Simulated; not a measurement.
# InSb: response to strain

InSb is deformed so: equal xy, yz and zx engineering shear strains of -2 %. What stress and forces result, by LAPW, PAW and all-electron datasets made for the crystal?

The COD entry's cell or inner coordinates are ideal or old and differ from later refinements, so a difference from it is no clean test against experiment.

Computed with an electronic-structure code (DFT PBE, scalar-relativistic, unless a step's input says otherwise).

## Step 1: The starting structure

It takes space group Pmm2 (No. 25, orthorhombic). The conventional cell has a = 2.919 Å, b = 5.618 Å, c = 3.066 Å, α = 90.00°, β = 90.00°, γ = 90.00°. In (site symmetry mm2) is surrounded by 2 Sb at 2.91 Å and 4 In at 2.92 to 3.07 Å. Sb (site symmetry mm2) is surrounded by 2 In at 2.91 Å and 4 Sb at 2.92 to 3.07 Å.

Structure file:

```cif
data_structure
_symmetry_space_group_name_H-M 'P 1'
_symmetry_Int_Tables_number 1
_cell_length_a 2.9190
_cell_length_b 5.6180
_cell_length_c 3.0660
_cell_angle_alpha 90.000
_cell_angle_beta 90.000
_cell_angle_gamma 90.000
_cell_volume 50.28
loop_
_atom_site_label
_atom_site_type_symbol
_atom_site_fract_x
_atom_site_fract_y
_atom_site_fract_z
_atom_site_occupancy
In1 In 0.00000 0.00000 0.00000 1
Sb1 Sb 0.00000 0.50000 0.75000 1
```

Atoms are numbered in the order of the input: In1, Sb2.

## Step 2: After the deformation

Space group Pmm2 before, P1 after.

## Step 3: All-electron LAPW

The input, input.yaml:

```yaml
crystal:
  lattice:
    - [2.919, -0.02919, -0.02919]
    - [-0.05618, 5.618, -0.05618]
    - [-0.03066, -0.03066, 3.066]
  atoms:
    - { symbol: In, position: [0.0, 0.0, 0.0] }
    - { symbol: Sb, position: [0.0, 0.5, 0.75] }
kpoints:
  mp_grid: { grid: [14, 7, 13] }
scf:
  occupations: { method: fermi_dirac, width: 0.08 }
hamiltonian:
  xc: pbe
  pseudopotentials: { kind: all_electron, lapw: { basis_error: 0.001 } }
output:
  forces: true
  stress: true
  eigenvalues: true
```

The run is started by

```bash
$ dft run input.yaml --threads 1 --pin off --max-ram 2048MiB --backend cpu --events-out ev --progress --plain --runs-dir out
```

Standard output, shortened:

```text
LAPW: plane waves up to 7.857 Å⁻¹, error target 1.0e-3 eV per atom; small_component_spin mean_spin; In in spheres of 1.456 Å, 21 of its electrons in bands, Dirac shells []; Sb in spheres of 1.441 Å, 23 of its electrons in bands, Dirac shells []
[...]
Pseudopotentials: kind: all_electron
Pseudopotential: In, LAPW, valence charge 21, Koelling and Harmon's equation, gaussian nucleus
Pseudopotential: Sb, LAPW, valence charge 23, Koelling and Harmon's equation, gaussian nucleus
Functional definition: PBE
[...]
Crystal: 2 atoms, lattice volume = 50.264 Å³
Basis set: ecut = 235.21095194386945 eV, 413 PW (Γ), exchange–correlation at level 2
Bands: 27, of which v1, the nominal top of the filled ones, is band 22 counted from 1 (21 counted from 0)
Symmetry: 1 space group operations
Space group: P1 (ITA 1), of the structure as read, at distance tolerance 3.7e-5 Å
k-points: 638 of 1274 (time reversal used)
[...]
SCF iter   1: F=—  HF=-336413.823600 eV  |F-HF|=—  |Δ(HF+E_count)|=         —  Δρ=1.09e-2  dr2=4.73e-2  ethr=1.07e-4  ⟨swp⟩=3.0  Hψ=118264  notcnv=0
[...]
SCF iter   9: F=-336413.795052 eV  HF=-336413.795052 eV  |F-HF|=8.10e-8  |Δ(HF+E_count)|=   7.10e-8  Δρ=7.92e-6  dr2=6.56e-8  ethr=7.03e-10  ⟨swp⟩=2.0  Hψ=49627  notcnv=0
[...]
SCF converged after 9 iterations
Free energy (F): -336413.795052 eV
[...]
E sigma→0 (E₀):  -336413.783738 eV
Entropy (-TS):   -0.022627 eV (-11.314 meV/atom)
Fermi energy:    14.979267 eV
[...]
--- Forces (eV/Å), atoms counted from 1 ---
  atom   1  In    -0.00518232     0.08207745     0.22041546
  atom   2  Sb     0.00518266    -0.08207553    -0.22041670
[...]
--- Stress (GPa, compression-positive) ---
       10.684237       0.261616      -0.210732
        0.261616      12.620667       0.239352
       -0.210732       0.239352       6.495128
  P = ⅓ Tr σ = 9.9333 GPa (99.333 kbar)
--- Band table (eV; the first three rows and the last of 638) ---
  k-point 0: bands = ["-129.4013", "-100.5226", "-82.3838", "-82.3806", "-82.3521", "-59.0073", "-59.0068", "-58.9775", "-14.4077", "-14.2539", "-14.1588", "-14.1401", "-14.1393", "-0.1520", "0.0544", "0.4983", "0.5892", "0.6931", "2.4739", "8.2351", "9.6347", "18.6615", "19.9798", [...]
[...]
```

Run time: 4.7 min. Hardware: 1 thread of Arm Neoverse V2, shared host; peak memory 1.6 GiB.

This run gives: pressure 9.93 GPa; no gap; largest force 0.235 eV/Å.

## Step 4: PAW with frozen cores

input.yaml: that of step 3 with these lines changed.

```diff
@@ -14,3 +14,3 @@
   xc: pbe
-  pseudopotentials: { kind: all_electron, lapw: { basis_error: 0.001 } }
+  pseudopotentials: { kind: paw }
 output:
@@ -19 +19,6 @@
   eigenvalues: true
+  efg: { contact_densities: true }
+  write_density: true
+  write_potential: true
+  elf: true
+  volumetric_format: npy
```

The run is started by

```bash
$ dft run input.yaml --threads 1 --pin off --max-ram 2048MiB --backend cpu --events-out ev --progress --plain --runs-dir out
```

Standard output, shortened:

```text
In, Sb: output.efg is read without spin–orbit coupling, which moves field gradients at and beside such atoms by some per cent and up to a factor of two; PAW files take it under magnetization.noncollinear and magnetization.spin_orbit
[...]
Pseudopotentials: kind: paw
Pseudopotential: In, paw, valence charge 13, recommended cutoff 420 eV (normal)
Pseudopotential: Sb, paw, valence charge 15, recommended cutoff 420 eV (normal)
Functional definition: PBE
[...]
Crystal: 2 atoms, lattice volume = 50.264 Å³
Basis set: ecut = 420 eV, 975 PW (Γ), exchange–correlation on 40×80×48 points (8 copies of the dense FFT grid, shifted against one another)
Bands: 18, of which v1, the nominal top of the filled ones, is band 14 counted from 1 (13 counted from 0)
Symmetry: 1 space group operations
Space group: P1 (ITA 1), of the structure as read, at distance tolerance 3.7e-5 Å
[...]
  atom   1  In    -0.00517941     0.08218947     0.22025907
  atom   2  Sb     0.00517956    -0.08218976    -0.22026254
[...]
--- Stress (GPa, compression-positive) ---
       10.677865       0.261822      -0.210580
        0.261822      12.606724       0.239418
       -0.210580       0.239418       6.482752
  P = ⅓ Tr σ = 9.9224 GPa (99.224 kbar)
--- PAW observables at the nuclei: V_zz in 10²¹ V/m², potentials from the cell's mean, atoms counted from 1 ---
  atom   1  In V_zz =    -5.345523   η = 0.9814   by run symmetry: allowed
            electrostatic potential = -7941.831369 V   contact ρ = 1133058.713168 e/Å³
  atom   2  Sb V_zz =   -10.848683   η = 0.2478   by run symmetry: allowed
            electrostatic potential = -8412.265113 V   contact ρ = 1350115.661737 e/Å³
--- Band table (eV; the first three rows and the last of 638) ---
  k-point 0: bands = ["-17.6968", "-17.5388", "-17.4446", "-17.4285", "-17.4260", "-3.4460", "-3.2412", "-2.7974", "-2.7043", "-2.6010", "-0.8229", "4.9396", "6.3398", "15.3675", "16.6866", "18.1016", "18.8588", "20.6660"]
[...]
```

It took 71 s on 1 thread of Arm Neoverse V2, shared host; peak memory 0.83 GiB.

Read from it: pressure 9.92 GPa; no gap; largest force 0.235 eV/Å; Vzz In1 -5.35 (η = 0.98), Sb2 -10.85 (η = 0.25) (10²¹ V/m²).

Density in a lattice plane of the grid's cell (edges 5.62 and 3.07 Å, at 0.000 of the third edge), which holds In and Sb.

Values in e/Å³, 6 rows by 12 columns:
```
 4.86  2.20  0.43  0.29  0.65  4.59 14.78  4.79  0.67  0.30  0.46  2.33
 0.50  0.33  0.19  0.23  0.64  4.79 14.77  4.59  0.62  0.23  0.20  0.35
 0.19  0.16  0.12  0.14  0.31  0.77  1.27  0.73  0.29  0.14  0.12  0.16
 0.51  0.35  0.16  0.11  0.15  0.26  0.32  0.25  0.15  0.11  0.15  0.33
 4.85  2.32  0.42  0.15  0.16  0.25  0.32  0.26  0.17  0.15  0.39  2.19
12.98  5.66  0.73  0.24  0.33  0.73  1.27  0.77  0.35  0.25  0.73  5.66
```
Columns run along the first of these edges and rows up along the second, over one cell in 12 and 6 even steps from the bottom left corner. Atoms in the plane (fractional): In at (0.00, 0.00), Sb at (0.50, 0.75).

ELF in the same plane.

Ten even steps from ' ' (0.00) to '@' (0.53):
```
    ::====++%%@@%%**--......--**%%@@%%++====::  
::--======**@@@@##==..      ..==##@@@@**======--
++======++##@@@@##==..      ..==##@@@@##++======
======++++##@@@@##**--......--**##@@%%**++++====
****++++==++**%%%%##****++****##%%%%**====++++**
++++++++==--==**##%%%%%%%%%%%%%%##++==--==++++++
++++========--==++##@@@@@@@@@@##++==----======++
::--==++========**##%%@@@@@@%%##**++======++==--
    ::======++##%%%%%%######%%%%%%##++======::  
    ..--====##@@@@##****++++**##@@@@##====--..  
```
Columns run along the first of these edges and rows up along the second, over one cell in 24 and 10 even steps from the bottom left corner. Atoms in the plane (fractional): In at (0.00, 0.00), Sb at (0.50, 0.75).

Both are smooth fields of the valence electrons: close to the nuclei they are not physical.

Outside the cores ELF peaks at 0.56 on the Sb–Sb line, 1.4 Å from Sb; 0.56 on the Sb–In line, 1.3 Å from Sb.

## Step 5: All-electron PAW on datasets made for the crystal

input.yaml: that of step 4 with these lines changed.

```diff
@@ -14,3 +14,3 @@
   xc: pbe
-  pseudopotentials: { kind: paw }
+  pseudopotentials: { kind: all_electron, datasets: crystal }
 output:
@@ -20,5 +20 @@
   efg: { contact_densities: true }
-  write_density: true
-  write_potential: true
-  elf: true
-  volumetric_format: npy
```

The run is started by

```bash
$ dft run input.yaml --threads 1 --pin off --max-ram 2048MiB --backend cpu --events-out ev --progress --plain --runs-dir out
```

Standard output, shortened:

```text
[...]
In, Sb: output.efg is read without spin–orbit coupling, which moves field gradients at and beside such atoms by some per cent and up to a factor of two; PAW files take it under magnetization.noncollinear and magnetization.spin_orbit
[...]
Pseudopotentials: kind: all_electron
Pseudopotential: In, paw, valence charge 13, recommended cutoff 240 eV (normal), Koelling and Harmon's equation, gaussian nucleus
Pseudopotential: Sb, paw, valence charge 15, recommended cutoff 240 eV (normal), Koelling and Harmon's equation, gaussian nucleus
Functional definition: PBE
[...]
Crystal: 2 atoms, lattice volume = 50.264 Å³
Basis set: ecut = 240 eV, 425 PW (Γ), exchange–correlation on 30×60×32 points (8 copies of the dense FFT grid, shifted against one another)
Bands: 13, of which v1, the nominal top of the filled ones, is band 9 counted from 1 (8 counted from 0)
Symmetry: 1 space group operations
[...]
  atom   1  In    -0.00519649     0.08211130     0.22048681
  atom   2  Sb     0.00518611    -0.08208886    -0.22054732
[...]
--- Stress (GPa, compression-positive) ---
       10.682006       0.261595      -0.210725
        0.261595      12.620266       0.239464
       -0.210725       0.239464       6.493283
  P = ⅓ Tr σ = 9.9319 GPa (99.319 kbar)
  It holds what live shells' own plane waves past their cutoff add
--- PAW observables at the nuclei: V_zz in 10²¹ V/m², potentials from the cell's mean, atoms counted from 1 ---
  atom   1  In V_zz =    -5.356086   η = 0.9835   by run symmetry: allowed
            electrostatic potential = -7941.765543 V   contact ρ = 1132999.801310 e/Å³
  atom   2  Sb V_zz =   -10.851516   η = 0.2539   by run symmetry: allowed
            electrostatic potential = -8412.192242 V   contact ρ = 1350000.695419 e/Å³
--- Band table (eV; the first three rows and the last of 638) ---
  k-point 0: bands = ["-0.1522", "0.0544", "0.4984", "0.5889", "0.6929", "2.4740", "8.2350", "9.6347", "18.6617", "19.9799", "21.4001", "22.1519"]
[...]
```

It took 1.8 min on 1 thread of Arm Neoverse V2, shared host; peak memory 1.5 GiB.

Result: pressure 9.93 GPa; no gap; largest force 0.235 eV/Å; Vzz In1 -5.36 (η = 0.98), Sb2 -10.85 (η = 0.25) (10²¹ V/m²).

## Step 6: Side by side

Stress (GPa, compression positive):

| method | xx | yy | zz | yz | xz | xy |
| --- | --- | --- | --- | --- | --- | --- |
| LAPW | 10.68 | 12.62 | 6.50 | 0.24 | -0.21 | 0.26 |
| PAW | 10.68 | 12.61 | 6.48 | 0.24 | -0.21 | 0.26 |
| crystal datasets | 10.68 | 12.62 | 6.49 | 0.24 | -0.21 | 0.26 |

Forces (eV/Å):

| atom | LAPW x | LAPW y | LAPW z | PAW x | PAW y | PAW z | crystal datasets x | crystal datasets y | crystal datasets z |
| --- | --- | --- | --- | --- | --- | --- | --- | --- | --- |
| In1 | -0.005 | 0.082 | 0.220 | -0.005 | 0.082 | 0.220 | -0.005 | 0.082 | 0.220 |
| Sb2 | 0.005 | -0.082 | -0.220 | 0.005 | -0.082 | -0.220 | 0.005 | -0.082 | -0.221 |

| method | pressure (GPa) | largest force (eV/Å) | Vzz In1 (10²¹ V/m²) | Vzz Sb2 (10²¹ V/m²) | SCF cycles, by the record's count | time |
| --- | --- | --- | --- | --- | --- | --- |
| LAPW | 9.93 | 0.235 | – | – | 9 | 4.7 min |
| PAW | 9.92 | 0.235 | -5.35 | -10.85 | 7 | 71 s |
| crystal datasets | 9.93 | 0.235 | -5.36 | -10.85 | 9 | 1.8 min |

## Step 7: What came out

| quantity | value |
| --- | --- |
| pressure | LAPW 9.93, PAW 9.92, crystal datasets 9.93 GPa |
| largest shear or deviatoric stress (LAPW) | 3.44 GPa |

What this shows: The largest part of the stress beyond the pressure is 3.44 GPa in size, in the zz component; the atoms are carried along and not relaxed. No run of the undeformed cell stands beside it, so pressure and stress hold what the given cell had before the change, as far as its symmetry allows. PAW: stress within 0.02 GPa of LAPW, forces within 1 meV/Å. Crystal datasets: stress within 0.01 GPa of LAPW, forces within 1 meV/Å. Spin-orbit coupling is left out, though the cell holds Sb; in elements this heavy it can shift bands and gaps by tenths of an eV.
